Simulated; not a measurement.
# Ti12N12F: the cost of one run

Program: an electronic-structure code. Level of theory: DFT PBE+D3(BJ), scalar-relativistic, plane waves, PAW. These are calculated values, not measurements.

2 further runs of the same task are left out: 2 set aside as unsound or not needed.

### Step 1. Starting point

The structure is tetragonal, space group P4mm (No. 99). The conventional cell has a = 2.974 Å, b = 2.974 Å, c = 20.206 Å, α = 90.00°, β = 90.00°, γ = 90.00°. Ti (site symmetry 4mm) has 5 N at 2.04 to 2.10 Å as nearest neighbours. N (site symmetry 4mm) is surrounded by 5 Ti at 2.06 to 2.10 Å. Ti (site symmetry 4mm) has 6 N at 2.06 to 2.17 Å as nearest neighbours. N (site symmetry 4mm) is surrounded by 6 Ti at 2.01 to 2.10 Å. Around Ti (site symmetry 4mm) lie 5 N at 2.01 to 2.11 Å. N (site symmetry 4mm) has 5 Ti at 2.11 to 2.17 Å as nearest neighbours.

As a file:

```xyz
24
Lattice="5.9476 0.0000 0.0000 0.0000 5.9476 0.0000 0.0000 0.0000 20.2056" Properties=species:S:1:pos:R:3 pbc="T T T"
Ti    1.4869    1.4869    8.0000
Ti    1.4869    4.4607    8.0000
Ti    4.4607    1.4869    8.0000
Ti    4.4607    4.4607    8.0000
N     2.9738    2.9738    8.0000
N     2.9738    0.0000    8.0000
N     0.0000    2.9738    8.0000
N     0.0000    0.0000    8.0000
Ti    2.9738    2.9738   10.0616
Ti    2.9738    0.0000   10.0616
Ti    0.0000    2.9738   10.0616
Ti    0.0000    0.0000   10.0616
N     4.4607    4.4607   10.0367
N     4.4607    1.4869   10.0367
N     1.4869    4.4607   10.0367
N     1.4869    1.4869   10.0367
Ti    4.4607    4.4607   12.0440
Ti    4.4607    1.4869   12.0440
Ti    1.4869    4.4607   12.0440
Ti    1.4869    1.4869   12.0440
N     0.0000    0.0000   12.2351
N     0.0000    2.9738   12.2351
N     2.9738    0.0000   12.2351
N     2.9738    2.9738   12.2351
```

Miller indices refer to the conventional cell of the relaxed bulk, Fm-3m (No. 225): a = 4.206 Å, b = 4.206 Å, c = 4.206 Å, α = 90.00°, β = 90.00°, γ = 90.00°.

It is a (100) slab, 4.2 Å thick as cut, with 16 Å of vacuum, in a 2×2 surface cell; its outer planes are TiN (top) and TiN (bottom). An earlier relaxation, lower half held, gave -34646.9114 eV, work function 2.88 eV (top face), 2.56 eV (bottom face), gap on the mesh 0.04 eV, too small against the smearing to count, dipole along +c -0.064 e·Å per cell.

### Step 2. F, anchor, over a top (N) site

The input, input.yaml:

```yaml
crystal:
  lattice:
    - [5.9476498272, 0.0, 0.0]
    - [0.0, 5.9476498272, 0.0]
    - [0.0, 0.0, 22.2056235249]
  atoms:
    - { symbol: Ti, position: [0.25, 0.25, 0.3602690999] }
    - { symbol: Ti, position: [0.25, 0.75, 0.3602690999] }
    - { symbol: Ti, position: [0.75, 0.25, 0.3602690999] }
    - { symbol: Ti, position: [0.75, 0.75, 0.3602690999] }
    - { symbol: "N", position: [0.5, 0.5, 0.3602690999] }
    - { symbol: "N", position: [0.5, 0.0, 0.3602690999] }
    - { symbol: "N", position: [0.0, 0.5, 0.3602690999] }
    - { symbol: "N", position: [0.0, 0.0, 0.3602690999] }
    - { symbol: Ti, position: [0.5, 0.5, 0.4531126121] }
    - { symbol: Ti, position: [0.5, 0.0, 0.4531126121] }
    - { symbol: Ti, position: [0.0, 0.5, 0.4531126121] }
    - { symbol: Ti, position: [0.0, 0.0, 0.4531126121] }
    - { symbol: "N", position: [0.75, 0.75, 0.4519904436] }
    - { symbol: "N", position: [0.75, 0.25, 0.4519904436] }
    - { symbol: "N", position: [0.25, 0.75, 0.4519904436] }
    - { symbol: "N", position: [0.25, 0.25, 0.4519904436] }
    - { symbol: Ti, position: [0.75, 0.75, 0.5423868732] }
    - { symbol: Ti, position: [0.75, 0.25, 0.5423868732] }
    - { symbol: Ti, position: [0.25, 0.75, 0.5423868732] }
    - { symbol: Ti, position: [0.25, 0.25, 0.5423868732] }
    - { symbol: "N", position: [0.0, 0.0, 0.550988865] }
    - { symbol: "N", position: [0.0, 0.5, 0.550988865] }
    - { symbol: "N", position: [0.5, 0.0, 0.550988865] }
    - { symbol: "N", position: [0.5, 0.5, 0.550988865] }
    - { symbol: F, position: [0.0, 0.0, 0.644658831], spin: 1.0 }
basis:
  ecutwfc: 420
kpoints:
  mp_grid: { grid: [3, 3, 1] }
hamiltonian:
  xc: pbe
  dispersion: d3bj
scf:
  occupations: { method: gaussian, width: 0.1 }
output:
  forces: true
  eigenvalues: true
  populations: true
  write_density: true
  write_potential: true
  elf: true
  volumetric_format: npy
magnetization:
  spin_polarized: true
relax:
  adjacent_minimum: "off"
  f_tol: 0.04
  max_steps: 100
  constraints: [{ sites: [0, 1, 2, 3, 4, 5, 6, 7] }]
efield:
  axis: 3
  dipole_correction: true
  ramp_width: 0.04
```

Run with:

```bash
$ dft run input.yaml --threads 8 --pin off --max-ram 20480MiB --backend cpu --events-out ev --progress --plain --runs-dir out
```

**Question.** How long does this run take on 8 threads of Intel Xeon 6975P-C (Granite Rapids), shared host, and how much memory does it need?

About 48 s, with a peak of 2.7 GiB.
